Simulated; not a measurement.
**AlN: a line through an energy map**

How does the energy of AlN (Fm-3m, No. 225; 4 atoms in the cell) vary with amplitude of mode 12 (699 cm⁻¹), at amplitude of mode 10 (548 cm⁻¹) = −0.076 Å?

Computed with an electronic-structure code (DFT PBE, scalar-relativistic, plane waves, PAW, unless a step's input says otherwise).

7 further runs of the same task are left out: 7 set aside as unsound or not needed.

**1. The structure to begin with**

The structure is cubic, space group Fm-3m (No. 225). The conventional cell has a = 4.071 Å, b = 4.071 Å, c = 4.071 Å, α = 90.00°, β = 90.00°, γ = 90.00°. Al (site symmetry m-3m) has 6 N at 2.04 Å as nearest neighbours. Around N (site symmetry m-3m) lie 6 Al at 2.04 Å.

As a file:

```cif
data_structure
_symmetry_space_group_name_H-M 'P 1'
_symmetry_Int_Tables_number 1
_cell_length_a 2.8784
_cell_length_b 2.8784
_cell_length_c 2.8784
_cell_angle_alpha 60.000
_cell_angle_beta 60.000
_cell_angle_gamma 60.000
_cell_volume 16.86
loop_
_atom_site_label
_atom_site_type_symbol
_atom_site_fract_x
_atom_site_fract_y
_atom_site_fract_z
_atom_site_occupancy
Al1 Al 0.50000 0.50000 0.50000 1
N1 N 0.00000 0.00000 0.00000 1
```

It goes back to an entry of the Materials Project, which need not be the stable form.

This cell was relaxed beforehand with the same method: volume 8.43 Å³/atom, gap on the mesh 4.43 eV.

**2. What is varied**

The energy is mapped over two normal modes frozen in (zone-centre modes of the cell shown, which folds in the wave vector (0, 1/2, 1/2) of the primitive cell).

First coordinate, amplitude of mode 10 (548 cm⁻¹), largest displacement: 11 values from −0.095 Å. Second coordinate, amplitude of mode 12 (699 cm⁻¹), largest displacement: 11 values from −0.077 Å.

Nothing else is relaxed (the cell and all other modes fixed). Energies count from the relaxed high-symmetry cell. Points are written as (first, second).

The modes come from a phonon run on the reference cell, made beforehand.

Displacement patterns for an amplitude of 1 (Å):

```tsv
atom	x1	y1	z1	x2	y2	z2
Al1	0.000	0.188	0.000	-0.002	0.000	0.000
Al2	0.000	-0.188	0.000	0.002	0.000	0.000
N3	0.000	1.000	0.000	1.000	0.000	0.000
N4	0.000	-1.000	0.000	-1.000	0.000	0.000
```

**3. Grid point (−0.076 Å, −0.062 Å)**

Input file input.yaml:

```yaml
crystal:
  lattice:
    - [0.0, -2.0353166207, -2.0353166207]
    - [0.0, 2.0353166207, -2.0353166207]
    - [4.0706332413, 0.0, 0.0]
  atoms:
    - { symbol: Al, position: [0.5035163102, 0.4964836898, 2.77102e-05] }
    - { symbol: Al, position: [-0.0035163102, 0.0035163102, 0.4999722898] }
    - { symbol: "N", position: [0.5186703138, 0.4813296862, 0.4848672193] }
    - { symbol: "N", position: [-0.0186703138, 1.0186703138, 0.0151327807] }
basis:
  ecutwfc: 520.0
kpoints:
  mp_grid: { grid: [8, 8, 6] }
hamiltonian:
  xc: pbe
  pseudopotentials: { kind: paw }
scf:
  occupations: { method: gaussian, width: 0.05 }
output:
  forces: true
  stress: true
  eigenvalues: true
```

Launch:

```
$ dft run input.yaml --threads 1 --pin off --max-ram 2048MiB --backend cpu --events-out ev --progress --plain --runs-dir out
```

Log (excerpt; [...] marks lines left out):

```text
Warning: RAYON_NUM_THREADS=1 ignored (pool sized by the plan → 1); use --threads N
[...]
Pseudopotentials: kind: paw
Pseudopotential: Al, paw, valence charge 3, recommended cutoff 420 eV (normal), Al.paw
Pseudopotential: N, paw, valence charge 5, recommended cutoff 420 eV (normal), N.paw
Functional definition: PBE
[...]
Crystal: 4 atoms, lattice volume = 33.725 Å³
Basis set: ecut = 520 eV, 919 PW (Γ), exchange–correlation on 48×48×64 points (8 copies of the dense FFT grid, shifted against one another)
Bands: 12, of which v1, the nominal top of the filled ones, is band 8 counted from 1 (7 counted from 0)
Symmetry: 4 space group operations
Space group: C2/m (ITA 12), of the structure as read, at distance tolerance 3.2e-5 Å
k-points: 114 of 384
[...]
SCF iter   1: F=—  HF=-1847.648175 eV  |F-HF|=—  |Δ(HF+E_count)|=         —  Δρ=1.72e-3  dr2=3.25e-4  ethr=1.77e-3  ⟨swp⟩=5.9  Hψ=8974  notcnv=0
[...]
SCF iter   6: F=-1847.648538 eV  HF=-1847.648538 eV  |F-HF|=3.36e-10  |Δ(HF+E_count)|=   1.45e-8  Δρ=2.02e-6  dr2=4.91e-10  ethr=1.38e-10  ⟨swp⟩=1.5  Hψ=5194  notcnv=0
[...]
SCF converged after 6 iterations
Free energy (F): -1847.648538 eV
[...]
E sigma→0 (E₀):  -1847.648538 eV
Fermi energy:    13.143246 eV
[...]
--- Forces (eV/Å), atoms counted from 1 ---
  atom   1  Al    -0.02525277     0.46650533     0.00000000
  atom   2  Al     0.02525277    -0.46650533     0.00000000
  atom   3  N      1.56468965     1.22066779     0.00000000
  atom   4  N     -1.56468965    -1.22066779     0.00000000
[...]
--- Stress (GPa, compression-positive) ---
        2.413918       0.796138       0.000000
        0.796134       4.823787       0.000000
        0.000000       0.000000       0.014215
  P = ⅓ Tr σ = 2.4173 GPa (24.173 kbar)
--- Band table (eV; the first three rows and the last of 114) ---
  k-point 0: bands = ["-6.4358", "-2.2723", "3.6944", "8.1648", "8.2132", "10.7982", "10.8766", "11.0025", "15.5249", "16.1816", "16.3959", "22.5492"]
[...]
```

Run time: 6.1 s. Hardware: 1 thread of Arm Neoverse N1, shared host; peak memory 0.32 GiB.

That is 193 meV from the zero.

**4. The run at (−0.076 Å, −0.046 Å)**

Input file input.yaml:

```yaml
crystal:
  lattice:
    - [0.0, -2.0353166207, -2.0353166207]
    - [0.0, 2.0353166207, -2.0353166207]
    - [4.0706332413, 0.0, 0.0]
  atoms:
    - { symbol: Al, position: [0.5035163102, 0.4964836898, 2.07827e-05] }
    - { symbol: Al, position: [-0.0035163102, 0.0035163102, 0.4999792173] }
    - { symbol: "N", position: [0.5186703138, 0.4813296862, 0.4886504145] }
    - { symbol: "N", position: [-0.0186703138, 1.0186703138, 0.0113495855] }
basis:
  ecutwfc: 520.0
kpoints:
  mp_grid: { grid: [8, 8, 6] }
hamiltonian:
  xc: pbe
  pseudopotentials: { kind: paw }
scf:
  occupations: { method: gaussian, width: 0.05 }
output:
  forces: true
  stress: true
  eigenvalues: true
```

Launch:

```
$ dft run input.yaml --threads 1 --pin off --max-ram 2048MiB --backend cpu --events-out ev --progress --plain --runs-dir out
```

Log (excerpt; [...] marks lines left out):

```text
Warning: RAYON_NUM_THREADS=1 ignored (pool sized by the plan → 1); use --threads N
[...]
Pseudopotentials: kind: paw
Pseudopotential: Al, paw, valence charge 3, recommended cutoff 420 eV (normal), Al.paw
Pseudopotential: N, paw, valence charge 5, recommended cutoff 420 eV (normal), N.paw
Functional definition: PBE
[...]
Crystal: 4 atoms, lattice volume = 33.725 Å³
Basis set: ecut = 520 eV, 919 PW (Γ), exchange–correlation on 48×48×64 points (8 copies of the dense FFT grid, shifted against one another)
Bands: 12, of which v1, the nominal top of the filled ones, is band 8 counted from 1 (7 counted from 0)
Symmetry: 4 space group operations
Space group: C2/m (ITA 12), of the structure as read, at distance tolerance 3.2e-5 Å
k-points: 114 of 384
[...]
SCF iter   1: F=—  HF=-1847.690282 eV  |F-HF|=—  |Δ(HF+E_count)|=         —  Δρ=1.69e-3  dr2=2.75e-4  ethr=1.77e-3  ⟨swp⟩=5.9  Hψ=8956  notcnv=0
[...]
SCF iter   6: F=-1847.690628 eV  HF=-1847.690628 eV  |F-HF|=1.68e-10  |Δ(HF+E_count)|=   7.24e-9  Δρ=2.03e-6  dr2=5.24e-10  ethr=1.10e-10  ⟨swp⟩=2.1  Hψ=5250  notcnv=0
[...]
SCF converged after 6 iterations
Free energy (F): -1847.690628 eV
[...]
E sigma→0 (E₀):  -1847.690628 eV
Fermi energy:    13.140368 eV
[...]
--- Forces (eV/Å), atoms counted from 1 ---
  atom   1  Al    -0.01455829     0.46578638     0.00000000
  atom   2  Al     0.01455829    -0.46578638     0.00000000
  atom   3  N      1.16907964     1.22012534     0.00000000
  atom   4  N     -1.16907964    -1.22012534     0.00000000
[...]
--- Stress (GPa, compression-positive) ---
        1.629209       0.600641       0.000000
        0.600639       4.617524       0.000000
        0.000000       0.000000      -0.199168
  P = ⅓ Tr σ = 2.0159 GPa (20.159 kbar)
--- Band table (eV; the first three rows and the last of 114) ---
  k-point 0: bands = ["-6.4308", "-2.2814", "3.6950", "8.1698", "8.2179", "10.8354", "10.8657", "10.9912", "15.4835", "16.2145", "16.3952", "22.5605"]
[...]
```

Wall time 6.1 s (1 thread of Arm Neoverse N1, shared host); peak memory 0.32 GiB.

On the map this point reads 151 meV.

**5. Grid point (−0.076 Å, −0.031 Å)**

Input file input.yaml:

```yaml
crystal:
  lattice:
    - [0.0, -2.0353166207, -2.0353166207]
    - [0.0, 2.0353166207, -2.0353166207]
    - [4.0706332413, 0.0, 0.0]
  atoms:
    - { symbol: Al, position: [0.5035163102, 0.4964836898, 1.38551e-05] }
    - { symbol: Al, position: [-0.0035163102, 0.0035163102, 0.4999861449] }
    - { symbol: "N", position: [0.5186703138, 0.4813296862, 0.4924336097] }
    - { symbol: "N", position: [-0.0186703138, 1.0186703138, 0.0075663903] }
basis:
  ecutwfc: 520.0
kpoints:
  mp_grid: { grid: [8, 8, 6] }
hamiltonian:
  xc: pbe
  pseudopotentials: { kind: paw }
scf:
  occupations: { method: gaussian, width: 0.05 }
output:
  forces: true
  stress: true
  eigenvalues: true
```

Launch:

```
$ dft run input.yaml --threads 1 --pin off --max-ram 2048MiB --backend cpu --events-out ev --progress --plain --runs-dir out
```

Log (excerpt; [...] marks lines left out):

```text
Warning: RAYON_NUM_THREADS=1 ignored (pool sized by the plan → 1); use --threads N
[...]
Pseudopotentials: kind: paw
Pseudopotential: Al, paw, valence charge 3, recommended cutoff 420 eV (normal), Al.paw
Pseudopotential: N, paw, valence charge 5, recommended cutoff 420 eV (normal), N.paw
Functional definition: PBE
[...]
Crystal: 4 atoms, lattice volume = 33.725 Å³
Basis set: ecut = 520 eV, 919 PW (Γ), exchange–correlation on 48×48×64 points (8 copies of the dense FFT grid, shifted against one another)
Bands: 12, of which v1, the nominal top of the filled ones, is band 8 counted from 1 (7 counted from 0)
Symmetry: 4 space group operations
Space group: C2/m (ITA 12), of the structure as read, at distance tolerance 3.2e-5 Å
k-points: 114 of 384
[...]
SCF iter   1: F=—  HF=-1847.720240 eV  |F-HF|=—  |Δ(HF+E_count)|=         —  Δρ=1.66e-3  dr2=2.39e-4  ethr=1.77e-3  ⟨swp⟩=5.9  Hψ=8944  notcnv=0
[...]
SCF iter   6: F=-1847.720594 eV  HF=-1847.720594 eV  |F-HF|=1.80e-10  |Δ(HF+E_count)|=   2.25e-9  Δρ=2.13e-6  dr2=7.74e-10  ethr=8.19e-11  ⟨swp⟩=2.3  Hψ=5067  notcnv=0
[...]
SCF converged after 6 iterations
Free energy (F): -1847.720594 eV
[...]
E sigma→0 (E₀):  -1847.720594 eV
Fermi energy:    13.138466 eV
[...]
--- Forces (eV/Å), atoms counted from 1 ---
  atom   1  Al    -0.00762759     0.46528165     0.00000000
  atom   2  Al     0.00762759    -0.46528165     0.00000000
  atom   3  N      0.77727992     1.21971339     0.00000000
  atom   4  N     -0.77727992    -1.21971339     0.00000000
[...]
--- Stress (GPa, compression-positive) ---
        1.070401       0.402120       0.000000
        0.402118       4.469798       0.000000
        0.000000       0.000000      -0.352007
  P = ⅓ Tr σ = 1.7294 GPa (17.294 kbar)
--- Band table (eV; the first three rows and the last of 114) ---
  k-point 0: bands = ["-6.4273", "-2.2880", "3.6955", "8.1733", "8.2213", "10.8579", "10.8621", "10.9835", "15.4536", "16.2381", "16.3948", "22.5685"]
[...]
```

Run time: 6.1 s. Hardware: 1 thread of Arm Neoverse N1, shared host; peak memory 0.32 GiB.

On the map this point reads 121 meV.

**6. The run at (−0.076 Å, −0.015 Å)**

Input file input.yaml:

```yaml
crystal:
  lattice:
    - [0.0, -2.0353166207, -2.0353166207]
    - [0.0, 2.0353166207, -2.0353166207]
    - [4.0706332413, 0.0, 0.0]
  atoms:
    - { symbol: Al, position: [0.5035163102, 0.4964836898, 6.9276e-06] }
    - { symbol: Al, position: [-0.0035163102, 0.0035163102, 0.4999930724] }
    - { symbol: "N", position: [0.5186703138, 0.4813296862, 0.4962168048] }
    - { symbol: "N", position: [-0.0186703138, 1.0186703138, 0.0037831952] }
basis:
  ecutwfc: 520.0
kpoints:
  mp_grid: { grid: [8, 8, 6] }
hamiltonian:
  xc: pbe
  pseudopotentials: { kind: paw }
scf:
  occupations: { method: gaussian, width: 0.05 }
output:
  forces: true
  stress: true
  eigenvalues: true
```

Launch:

```
$ dft run input.yaml --threads 1 --pin off --max-ram 2048MiB --backend cpu --events-out ev --progress --plain --runs-dir out
```

Log (excerpt; [...] marks lines left out):

```text
Warning: RAYON_NUM_THREADS=1 ignored (pool sized by the plan → 1); use --threads N
[...]
Pseudopotentials: kind: paw
Pseudopotential: Al, paw, valence charge 3, recommended cutoff 420 eV (normal), Al.paw
Pseudopotential: N, paw, valence charge 5, recommended cutoff 420 eV (normal), N.paw
Functional definition: PBE
[...]
Crystal: 4 atoms, lattice volume = 33.725 Å³
Basis set: ecut = 520 eV, 919 PW (Γ), exchange–correlation on 48×48×64 points (8 copies of the dense FFT grid, shifted against one another)
Bands: 12, of which v1, the nominal top of the filled ones, is band 8 counted from 1 (7 counted from 0)
Symmetry: 4 space group operations
Space group: C2/m (ITA 12), of the structure as read, at distance tolerance 3.2e-5 Å
k-points: 114 of 384
[...]
SCF iter   1: F=—  HF=-1847.738184 eV  |F-HF|=—  |Δ(HF+E_count)|=         —  Δρ=1.65e-3  dr2=2.18e-4  ethr=1.77e-3  ⟨swp⟩=5.9  Hψ=8932  notcnv=0
[...]
SCF iter   6: F=-1847.738534 eV  HF=-1847.738534 eV  |F-HF|=7.10e-10  |Δ(HF+E_count)|=   1.22e-9  Δρ=2.10e-6  dr2=1.20e-9  ethr=5.28e-11  ⟨swp⟩=2.2  Hψ=5047  notcnv=0
[...]
SCF converged after 6 iterations
Free energy (F): -1847.738534 eV
[...]
E sigma→0 (E₀):  -1847.738534 eV
Fermi energy:    13.137455 eV
[...]
--- Forces (eV/Å), atoms counted from 1 ---
  atom   1  Al    -0.00320613     0.46498518     0.00000000
  atom   2  Al     0.00320613    -0.46498518     0.00000000
  atom   3  N      0.38802804     1.21946113     0.00000000
  atom   4  N     -0.38802804    -1.21946113     0.00000000
[...]
--- Stress (GPa, compression-positive) ---
        0.735785       0.201557       0.000000
        0.201556       4.381016       0.000000
        0.000000       0.000000      -0.443893
  P = ⅓ Tr σ = 1.5576 GPa (15.576 kbar)
--- Band table (eV; the first three rows and the last of 114) ---
  k-point 0: bands = ["-6.4252", "-2.2920", "3.6958", "8.1754", "8.2233", "10.8532", "10.8780", "10.9792", "15.4354", "16.2524", "16.3945", "22.5734"]
[...]
```

Wall time 6.3 s (1 thread of Arm Neoverse N1, shared host); peak memory 0.33 GiB.

Energy on the map's scale: 103 meV.

**7. The run at (−0.076 Å, 0.000 Å)**

Input file input.yaml:

```yaml
crystal:
  lattice:
    - [0.0, -2.0353166207, -2.0353166207]
    - [0.0, 2.0353166207, -2.0353166207]
    - [4.0706332413, 0.0, 0.0]
  atoms:
    - { symbol: Al, position: [0.5035163102, 0.4964836898, 0.0] }
    - { symbol: Al, position: [-0.0035163102, 0.0035163102, 0.5] }
    - { symbol: "N", position: [0.5186703138, 0.4813296862, 0.5] }
    - { symbol: "N", position: [-0.0186703138, 1.0186703138, 0.0] }
basis:
  ecutwfc: 520.0
kpoints:
  mp_grid: { grid: [8, 8, 6] }
hamiltonian:
  xc: pbe
  pseudopotentials: { kind: paw }
scf:
  occupations: { method: gaussian, width: 0.05 }
output:
  forces: true
  stress: true
  eigenvalues: true
```

Launch:

```
$ dft run input.yaml --threads 1 --pin off --max-ram 2048MiB --backend cpu --events-out ev --progress --plain --runs-dir out
```

Log (excerpt; [...] marks lines left out):

```text
Warning: RAYON_NUM_THREADS=1 ignored (pool sized by the plan → 1); use --threads N
[...]
Pseudopotentials: kind: paw
Pseudopotential: Al, paw, valence charge 3, recommended cutoff 420 eV (normal), Al.paw
Pseudopotential: N, paw, valence charge 5, recommended cutoff 420 eV (normal), N.paw
Functional definition: PBE
[...]
Crystal: 4 atoms, lattice volume = 33.725 Å³
Basis set: ecut = 520 eV, 919 PW (Γ), exchange–correlation on 48×48×64 points (8 copies of the dense FFT grid, shifted against one another)
Bands: 12, of which v1, the nominal top of the filled ones, is band 8 counted from 1 (7 counted from 0)
Symmetry: 8 space group operations
Space group: Cmcm (ITA 63), of the structure as read, at distance tolerance 3.2e-5 Å
k-points: 84 of 384
[...]
SCF iter   1: F=—  HF=-1847.744179 eV  |F-HF|=—  |Δ(HF+E_count)|=         —  Δρ=1.64e-3  dr2=2.10e-4  ethr=1.77e-3  ⟨swp⟩=6.0  Hψ=6554  notcnv=0
[...]
SCF iter   6: F=-1847.744508 eV  HF=-1847.744508 eV  |F-HF|=9.16e-11  |Δ(HF+E_count)|=   1.53e-9  Δρ=1.28e-6  dr2=2.10e-10  ethr=2.34e-11  ⟨swp⟩=1.5  Hψ=3669  notcnv=0
[...]
SCF converged after 6 iterations
Free energy (F): -1847.744508 eV
[...]
E sigma→0 (E₀):  -1847.744508 eV
Fermi energy:    13.137165 eV
[...]
--- Forces (eV/Å), atoms counted from 1 ---
  atom   1  Al     0.00000000     0.46489633     0.00000000
  atom   2  Al     0.00000000    -0.46489633     0.00000000
  atom   3  N      0.00000000     1.21938256     0.00000000
  atom   4  N      0.00000000    -1.21938256     0.00000000
[...]
--- Stress (GPa, compression-positive) ---
        0.624445       0.000000       0.000000
        0.000000       4.351545       0.000000
        0.000000       0.000000      -0.474453
  P = ⅓ Tr σ = 1.5005 GPa (15.005 kbar)
--- Band table (eV; the first three rows and the last of 84) ---
  k-point 0: bands = ["-6.4245", "-2.2932", "3.6959", "8.1761", "8.2239", "10.8517", "10.8833", "10.9778", "15.4294", "16.2572", "16.3944", "22.5750"]
[...]
```

Run time: 4.6 s. Hardware: 1 thread of Arm Neoverse N1, shared host; peak memory 0.31 GiB.

On the map this point reads 97 meV.

**8. What came out**

```
amplitude of mode 12 (699 cm⁻¹), largest displacement (Å)  step  energy (meV)  slope (meV per Å)  pressure (GPa)  band gap on the k-mesh (eV)  largest force on an atom (eV/Å)
                                                   −0.077     –           248              −3931            2.93                        4.260                             2.31
                                                   −0.062     3           193              −3129            2.42                        4.282                             1.99
                                                   −0.046     4           151              −2338            2.02                        4.298                             1.69
                                                   −0.031     5           121              −1555            1.73                        4.310                             1.45
                                                   −0.015     6           103               −776            1.56                        4.317                             1.28
                                                    0.000     7            97                  0            1.50                        4.319                             1.22
                                                    0.015     –           103                776            1.56                        4.317                             1.28
                                                    0.031     –           121               1555            1.73                        4.310                             1.45
                                                    0.046     –           151               2338            2.02                        4.298                             1.69
                                                    0.062     –           193               3129            2.42                        4.282                             1.99
                                                    0.077     –           248               3931            2.93                        4.260                             2.31
```

Energies count from the relaxed high-symmetry cell. Rows without a step come from runs not printed here or follow by symmetry. Slopes come from the forces (and the stress, where the cell changes), not from differences of energies.

Along the line the energy is lowest at 0.000 Å, 97 meV from the zero. A fit to energies and slopes at the lowest point and its two neighbours puts the minimum at 0.0000 Å, with a curvature of about 50000 meV per Å². The highest point computed, at −0.077 Å, lies 150 meV above the lowest. This is one cut through a surface in two coordinates; the map's lowest point lies off it. With the other coordinates free, the energies away from the reference would be the same or lower.

These are semilocal Kohn-Sham gaps, which aren't the measured quantity. Such gaps usually fall short of the measured ones.
